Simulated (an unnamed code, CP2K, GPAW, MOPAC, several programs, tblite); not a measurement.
# What cheap methods get right for InGaAs2, part 2 of 2

Aim: run InGaAs2 through methods of unlike cost and see what each gets, and at what price.

Several programs; a static lattice, no spin polarisation. Earlier steps stand in the parts before.

### Step 6. PBE/SZV (small basis, CP2K 2026.2)

run.inp

```
&GLOBAL
 PROJECT run
 RUN_TYPE ENERGY_FORCE
 PRINT_LEVEL LOW
&END GLOBAL
&FORCE_EVAL
 METHOD QS
 STRESS_TENSOR ANALYTICAL
 &DFT
  BASIS_SET_FILE_NAME BASIS_MOLOPT
  POTENTIAL_FILE_NAME GTH_POTENTIALS
  &QS
   EXTRAPOLATION USE_GUESS
  &END QS
  &MGRID
   CUTOFF 500
   REL_CUTOFF 50
  &END MGRID
  &XC
   &XC_FUNCTIONAL PBE
   &END XC_FUNCTIONAL
  &END XC
  &KPOINTS
   SCHEME MONKHORST-PACK 5 5 5
   SYMMETRY F
   FULL_GRID F
  &END KPOINTS
  &SCF
   ADDED_MOS 10
   EPS_SCF 1e-6
   MAX_SCF 80
   &DIAGONALIZATION
   &END DIAGONALIZATION
   &MIXING
    METHOD BROYDEN_MIXING
    ALPHA 0.3
   &END MIXING
   &SMEAR
    METHOD FERMI_DIRAC
    ELECTRONIC_TEMPERATURE [K] 232
   &END SMEAR
   &PRINT
    &ITERATION_INFO
    &END ITERATION_INFO
   &END PRINT
  &END SCF
  &PRINT
   &BAND_STRUCTURE
    FILE_NAME bands.bs
    ADDED_MOS 6
    &KPOINT_SET
     UNITS B_VECTOR
     SPECIAL_POINT 0.00000000 0.00000000 0.00000000
     NPOINTS 0
    &END KPOINT_SET
    &KPOINT_SET
     UNITS B_VECTOR
     SPECIAL_POINT 0.00000000 0.50000000 0.00000000
     NPOINTS 0
    &END KPOINT_SET
    &KPOINT_SET
     UNITS B_VECTOR
     SPECIAL_POINT 0.50000000 0.50000000 0.00000000
     NPOINTS 0
    &END KPOINT_SET
    &KPOINT_SET
     UNITS B_VECTOR
     SPECIAL_POINT 0.00000000 0.00000000 0.50000000
     NPOINTS 0
    &END KPOINT_SET
    &KPOINT_SET
     UNITS B_VECTOR
     SPECIAL_POINT 0.00000000 0.50000000 0.50000000
     NPOINTS 0
    &END KPOINT_SET
    &KPOINT_SET
     UNITS B_VECTOR
     SPECIAL_POINT 0.50000000 0.50000000 0.50000000
     NPOINTS 0
    &END KPOINT_SET
    &KPOINT_SET
     UNITS B_VECTOR
     SPECIAL_POINT 0.25000000 0.00000000 0.00000000
     NPOINTS 0
    &END KPOINT_SET
    &KPOINT_SET
     UNITS B_VECTOR
     SPECIAL_POINT 0.00000000 0.25000000 0.00000000
     NPOINTS 0
    &END KPOINT_SET
    &KPOINT_SET
     UNITS B_VECTOR
     SPECIAL_POINT 0.00000000 0.00000000 0.25000000
     NPOINTS 0
    &END KPOINT_SET
    &KPOINT_SET
     UNITS B_VECTOR
     SPECIAL_POINT 0.25000000 0.25000000 0.00000000
     NPOINTS 0
    &END KPOINT_SET
    &KPOINT_SET
     UNITS B_VECTOR
     SPECIAL_POINT 0.25000000 0.00000000 0.25000000
     NPOINTS 0
    &END KPOINT_SET
    &KPOINT_SET
     UNITS B_VECTOR
     SPECIAL_POINT 0.00000000 0.25000000 0.25000000
     NPOINTS 0
    &END KPOINT_SET
    &KPOINT_SET
     UNITS B_VECTOR
     SPECIAL_POINT 0.25000000 0.25000000 0.25000000
     NPOINTS 0
    &END KPOINT_SET
   &END BAND_STRUCTURE
  &END PRINT
 &END DFT
 &SUBSYS
  &CELL
   A 4.15599551 0.00000000 0.00000000
   B 0.00000000 4.15599551 0.00000000
   C 0.00000000 0.00000000 5.91352940
  &END CELL
  &COORD
   SCALED
   In -0.00000000 0.00000000 0.50000000
   Ga 0.50000000 0.50000000 0.00000000
   As 0.50000000 0.00000000 0.76992793
   As 0.00000000 0.50000000 0.23007207
  &END COORD
  &KIND In
   BASIS_SET SZV-MOLOPT-SR-GTH
   POTENTIAL GTH-PBE
  &END KIND
  &KIND Ga
   BASIS_SET SZV-MOLOPT-SR-GTH
   POTENTIAL GTH-PBE
  &END KIND
  &KIND As
   BASIS_SET SZV-MOLOPT-SR-GTH
   POTENTIAL GTH-PBE
  &END KIND
 &END SUBSYS
 &PRINT
  &STRESS_TENSOR
  &END STRESS_TENSOR
  &FORCES
  &END FORCES
 &END PRINT
&END FORCE_EVAL
```

The run is started by

```
$ cp2k.psmp -i run.inp
```

The program printed (excerpt; [...] marks lines left out):

```text
[...]
 CP2K| version string:                                       CP2K version 2026.2
[...]
                             - Atoms:                                          4
[...]
                             - Spherical basis functions:                     26
[...]
 Number of electrons:                                                         36
[...]
     1 NoMix/Diag. 0.30E+00     1.11551991      -143.5060656595 -1.44E+02
[...]
    11 Broy./Diag. 0.30E+00     0.00000067      -143.5200054859 -3.80E-06
  *** SCF run converged in    11 steps ***
[...]
  Overlap energy of the core charge distribution:               0.00000000415480
  Self energy of the core charge distribution:               -214.36939796136068
  Core Hamiltonian energy:                                     63.86208325662848
  Hartree energy:                                              27.87882896450981
  Exchange-correlation energy:                                -20.89151229154140
  Electronic entropic energy:                                  -0.00000745846647
  Fermi energy:                                                 0.16815745170586
  Total energy:                                              -143.52000548587495
  Total energy (extrapolated to T->0):                       -143.52000175664170
[...]
 ENERGY| Total FORCE_EVAL ( QS ) energy [hartree]           -143.520002996798667
 FORCES| Atomic forces [hartree/bohr]
 FORCES|   Atom     x               y               z               |f|
 FORCES|      1  3.51355053E-09  3.87121791E-09  5.95232333E-08   5.97523780E-08
 FORCES|      2  1.88348157E-07  1.89121056E-07 -3.79612672E-09   2.66938593E-07
 FORCES|      3  3.85942319E-11 -3.00094288E-10  4.64244388E-04   4.64244388E-04
 FORCES|      4 -1.15734132E-10 -2.75289120E-11 -4.64130345E-04   4.64130345E-04
 FORCES| Sum     1.91784567E-07  1.92664651E-07  1.69769490E-07
 FORCES| Total atomic force                                       3.20503772E-07
[...]
```

Gap 0.11 eV; pressure 5.4 GPa.

Further single points at scaled volumes (the reference cell, shape and fractional coordinates held; logs not shown):

```
volume (Å³/atom)  energy (meV/atom, from the lowest)
           22.47                               249.8
           24.00                               110.6
           25.54                                33.8
           27.07                                 0.0
           28.60                                 3.2
```

A third-order Birch-Murnaghan fit gives V₀ = 27.70 Å³ an atom and B₀ = 58 GPa, with shape and fractional coordinates held.

### Step 7. coarse PBE (low cutoff and mesh, the unnamed code)

input.yaml

```yaml
crystal:
  lattice:
    - [4.1559955113, 0.0, 0.0]
    - [0.0, 4.1559955113, 0.0]
    - [0.0, 0.0, 5.9135293996]
  atoms:
    - { symbol: In, position: [0.0, 0.0, 0.5] }
    - { symbol: Ga, position: [0.5, 0.5, 0.0] }
    - { symbol: As, position: [0.5, 0.0, 0.7699279333] }
    - { symbol: As, position: [0.0, 0.5, 0.2300720667] }
kpoints:
  mp_grid: { grid: [2, 2, 2] }
  band_path:
    path:
      - [0.0, 0.0, 0.0]
      - [0.0, 0.5, 0.0]
      - [0.5, 0.5, 0.0]
      - [0.0, 0.0, 0.5]
      - [0.0, 0.5, 0.5]
      - [0.5, 0.5, 0.5]
    npoints: 1
hamiltonian:
  xc: pbe
scf:
  occupations: { method: fermi_dirac, width: 0.02 }
  n_extra_bands: 5
output:
  forces: true
  stress: true
  eigenvalues: true
basis:
  ecutwfc: 260
```

The run is started by

```
$ dft run input.yaml --threads 2 --pin off --max-ram 2764MiB --backend cpu --events-out ev --progress --plain --runs-dir out
```

The program printed (excerpt; [...] marks lines left out):

```text
Warning: basis.ecutwfc = 260 eV is below the records' recommended 420 eV, and the density's cutoff is lower with it unless basis.ecutrho_ratio is high enough to keep the records' density cutoff: compare with a run at a higher cutoff
Warning: RAYON_NUM_THREADS=2 ignored (pool sized by the plan → 2); use --threads N
scf.n_extra_bands = 5 over 28 filled bands (N_el = 56.0): the run solves 33 bands
[...]
Pseudopotentials: kind: paw
Pseudopotential: In, paw, valence charge 13, recommended cutoff 420 eV (normal), In.paw
Pseudopotential: Ga, paw, valence charge 13, recommended cutoff 420 eV (normal), Ga.paw
Pseudopotential: As, paw, valence charge 15, recommended cutoff 420 eV (normal), As.paw
Functional definition: PBE
[...]
Crystal: 4 atoms, lattice volume = 102.140 Å³
Basis set: ecut = 260 eV, 999 PW (Γ), exchange–correlation on 48×48×64 points (8 copies of the dense FFT grid, shifted against one another)
Bands: 33, of which v1, the nominal top of the filled ones, is band 28 counted from 1 (27 counted from 0)
Symmetry: 8 space group operations
Space group: P-4m2 (ITA 115), of the structure as read, at distance tolerance 4.7e-5 Å
k-points: 6 of 8
[...]
SCF iter   1: F=—  HF=-19090.428201 eV  |F-HF|=—  |Δ(HF+E_count)|=         —  Δρ=9.85e-3  dr2=6.14e-2  ethr=1.77e-3  ⟨swp⟩=6.0  Hψ=723  notcnv=0
[...]
SCF iter   9: F=-19090.238342 eV  HF=-19090.238342 eV  |F-HF|=2.48e-9  |Δ(HF+E_count)|=   1.60e-9  Δρ=2.76e-6  dr2=7.78e-9  ethr=1.79e-10  ⟨swp⟩=7.2  Hψ=665  notcnv=0
[...]
NSCF: frozen V_eff on 6 k-points
SCF converged after 9 iterations
Free energy (F): -19090.238342 eV
[...]
E sigma→0 (E₀):  -19090.234867 eV
Entropy (-TS):   -0.006950 eV (-1.738 meV/atom)
Fermi energy:    7.915890 eV
[...]
--- Forces (eV/Å), atoms counted from 1 ---
  atom   1  In     0.00000000     0.00000000    -0.00000000
  atom   2  Ga     0.00000000    -0.00000000    -0.00000000
  atom   3  As    -0.00000000     0.00000000     0.40438534
  atom   4  As    -0.00000000    -0.00000000    -0.40438534
[...]
--- Stress (GPa, compression-positive) ---
        7.430265       0.000000       0.000000
        0.000000       7.430265       0.000000
        0.000000       0.000000       2.761458
  P = ⅓ Tr σ = 5.8740 GPa (58.740 kbar)
--- Band table (eV; the first three rows and the last of 6) ---
[...]
```

Run time: 0.95 s. Hardware: 2 threads of Arm Neoverse V2, shared host; peak memory 0.3 GiB.

No gap; pressure 5.9 GPa.

Further single points at scaled volumes (the reference cell, shape and fractional coordinates held; logs not shown):

```
volume (Å³/atom)  energy (meV/atom, from the lowest)
           23.49                               187.9
           24.51                               123.2
           25.54                                97.4
           26.56                                46.5
           27.58                                 0.0
           28.60                                52.6
```

No fit is made from these points.

### Step 8. r2SCAN (plane waves, the unnamed code)

input.yaml, as its differences from that of step 7:

```diff
@@ -11,3 +11,3 @@
 kpoints:
-  mp_grid: { grid: [2, 2, 2] }
+  mp_grid: { grid: [6, 6, 4] }
   band_path:
@@ -22,3 +22,3 @@
 hamiltonian:
-  xc: pbe
+  xc: r2scan
 scf:
@@ -30,3 +30 @@
   eigenvalues: true
-basis:
-  ecutwfc: 260
```

The run is started by

```
$ dft run input.yaml --threads 2 --pin off --max-ram 2764MiB --backend cpu --events-out ev --progress --plain --runs-dir out
```

The program printed (excerpt; [...] marks lines left out):

```text
Warning: RAYON_NUM_THREADS=2 ignored (pool sized by the plan → 2); use --threads N
scf.n_extra_bands = 5 over 28 filled bands (N_el = 56.0): the run solves 33 bands
[...]
[... 1 set-up line as earlier in the session ...]
Pseudopotential: In, paw, valence charge 13, recommended cutoff 500 eV (meta_gga), In.paw
Pseudopotential: Ga, paw, valence charge 13, recommended cutoff 500 eV (meta_gga), Ga.paw
Pseudopotential: As, paw, valence charge 15, recommended cutoff 500 eV (meta_gga), As.paw
Functional definition: r2SCAN
[...]
Crystal: 4 atoms, lattice volume = 102.140 Å³
Basis set: ecut = 500 eV, 2581 PW (Γ), exchange–correlation on 128×128×180 points (64 copies of the dense FFT grid, shifted against one another)
Bands: 33, of which v1, the nominal top of the filled ones, is band 28 counted from 1 (27 counted from 0)
[... 1 set-up line as earlier in the session ...]
[...]
SCF iter   7: F=-19132.827285 eV  HF=-19132.827285 eV  |F-HF|=5.17e-8  |Δ(HF+E_count)|=   1.24e-6  Δρ=7.65e-6  dr2=6.93e-8  dr2_τ=8.97e-10  ethr=1.79e-10  ⟨swp⟩=7.6  Hψ=4768  notcnv=0
[...]
NSCF: frozen V_eff on 6 k-points
SCF converged after 7 iterations
Free energy (F): -19132.827285 eV
[...]
E sigma→0 (E₀):  -19132.827283 eV
Entropy (-TS):   -0.000004 eV (-0.001 meV/atom)
Fermi energy:    7.750593 eV
[...]
--- Forces (eV/Å), atoms counted from 1 ---
  atom   1  In     0.00000000    -0.00000000    -0.00000000
  atom   2  Ga     0.00000000    -0.00000000    -0.00000000
  atom   3  As    -0.00000000     0.00000000     0.00234475
  atom   4  As    -0.00000000     0.00000000    -0.00234475
[...]
--- Stress (GPa, compression-positive) ---
       -0.034200       0.000000       0.000000
        0.000000      -0.034200      -0.000000
        0.000000      -0.000000      -0.029492
  P = ⅓ Tr σ = -0.0326 GPa (-0.326 kbar)
--- Band table (eV; the first three rows and the last of 30) ---
[...]
```

Wall time 12 s (2 threads of Arm Neoverse V2, shared host); peak memory 0.54 GiB.

Gap 0.30 eV; pressure 0.0 GPa.

An earlier relaxation at this level, not shown, gives 25.54 Å³ an atom.

Further single points at scaled volumes (its own cell, shape and fractional coordinates held; logs not shown):

```
volume (Å³/atom)  energy (meV/atom, from the lowest)
           24.00                                20.4
           24.77                                 4.7
           25.54                                 0.0
           26.30                                 4.5
           27.07                                16.5
```

A third-order Birch-Murnaghan fit gives V₀ = 25.52 Å³ an atom and B₀ = 64 GPa, with shape and fractional coordinates held.

### Step 9. GFN1-xTB (tblite): no result

run.py

```python
import json
from ase import Atoms
from ase.build import make_supercell
from ase.units import Bohr, GPa, Hartree
from tblite.interface import Calculator

atoms = Atoms(['In', 'Ga', 'As', 'As'],
              cell=[[4.155996, 0.0, 0.0], [0.0, 4.155996, 0.0], [0.0, 0.0, 5.913529]],
              scaled_positions=[[-0.0, 0.0, 0.5], [0.5, 0.5, 0.0], [0.5, 0.0, 0.769928], [0.0, 0.5, 0.230072]],
              pbc=True)
cluster = make_supercell(atoms, [[2, 0, 0], [0, 2, 0], [0, 0, 2]])
calc = Calculator('GFN1-xTB', cluster.numbers, cluster.positions / Bohr, lattice=cluster.cell[:] / Bohr, periodic=cluster.pbc)
calc.set('temperature', 0.02 / Hartree)
calc.set('max-iter', 150)
res = calc.singlepoint()
levels = res.get('orbital-energies') * Hartree
nv = round(res.get('orbital-occupations').sum() / 2)
cells = len(cluster) // len(atoms)
out = {'energy_per_cell': res.get('energy') * Hartree / cells, 'homo': levels[nv - 1], 'lumo': levels[nv],
       'stress': (-res.get('virial') * Hartree / cluster.get_volume() / GPa).tolist(), 'charges': res.get('charges')[:len(atoms)].tolist(), 'electrons': 2 * nv / cells}
json.dump(out, open('results.json', 'w'))
for key, value in out.items():
    print(key, value)
```

The run is started by

```
$ python run.py
```

The program printed:

```text
[... start of the log left out ...]
------------------------------------------------------------
  cycle        total energy    energy error   density error
------------------------------------------------------------
      1    -0.5126119641327E-01   0.0000000E+00   0.0000000E+00
------------------------------------------------------------

tblite.exceptions.TBLiteRuntimeError: (sygvd) failed to solve eigenvalue problem. info=77
```

The program failed.

### Step 10. The ladder

Run the same way but not shown above: PM7, PBE.

Gap and time are those of the single point on the reference cell; the volume comes from each method's relaxation, or else from its energy curve; the modulus is at fixed shape. Times are rough (shared host).

```
           method                 kind  gap (eV)  volume (Å³/atom)  B₀ (GPa)  atoms computed  CPU time
              PM6       semi-empirical      3.51                 –         –              32         –
              PM7       semi-empirical      5.83             25.44        99              32         –
GFN2-xTB (tblite)        tight binding      0.23                 –         –              32         –
         PBE/DZVP          small basis      0.00             26.91        58               4         –
  PBE/single-zeta          small basis      0.00                 –         –               4         –
          PBE/SZV          small basis      0.11             27.70        58               4         –
       coarse PBE  low cutoff and mesh      0.00                 –         –               4     1.6 s
              PBE          plane waves      0.00             26.60        54               4      11 s
           r2SCAN          plane waves      0.30             25.54        64               4      24 s
```

### Step 11. Outcome

What follows sums up all 2 parts.

| quantity | value |
| --- | --- |
| r2SCAN | gap 0.30 eV, 25.54 Å³/atom, B₀ 64 GPa |
| gap: nearest and farthest of the other methods | GFN2-xTB (tblite) (-0.07 eV), PM7 (+5.53 eV) |
| volume: nearest and farthest of the other methods | PM7 (-0.4 %), PBE/SZV (+8.5 %) |
| bulk modulus: nearest and farthest of the other methods | PBE/DZVP, PBE/SZV (about 9 % off); PM7 (+56 %) |

What this shows: For the gap, of the 7 methods compared (full PBE left aside), GFN2-xTB (tblite) comes nearest to r2SCAN and PM7 is farthest. Among the 3 methods compared for the volume (full PBE left aside), PM7 is nearest to r2SCAN and PBE/SZV farthest. For the bulk modulus (full PBE left aside), PBE/DZVP, PBE/SZV tie for nearest to r2SCAN; PM7 is farthest. A minimal basis or a coarse cutoff and mesh shifts results by its own error, so closeness to r2SCAN can be chance. Cluster runs see only the k-points that fold onto the zone centre, so their gaps can miss the band edges. No volume is given for PM6, GFN2-xTB (tblite), PBE/single-zeta, coarse PBE, which can hide a larger miss. PBE/DZVP, PBE/single-zeta, coarse PBE, PBE disagree with r2SCAN even on whether there is a gap. r2SCAN is a yardstick, not the truth: it usually gives gaps below the measured ones. Spin-orbit coupling is left out throughout, and with elements this heavy it can close so small a gap.
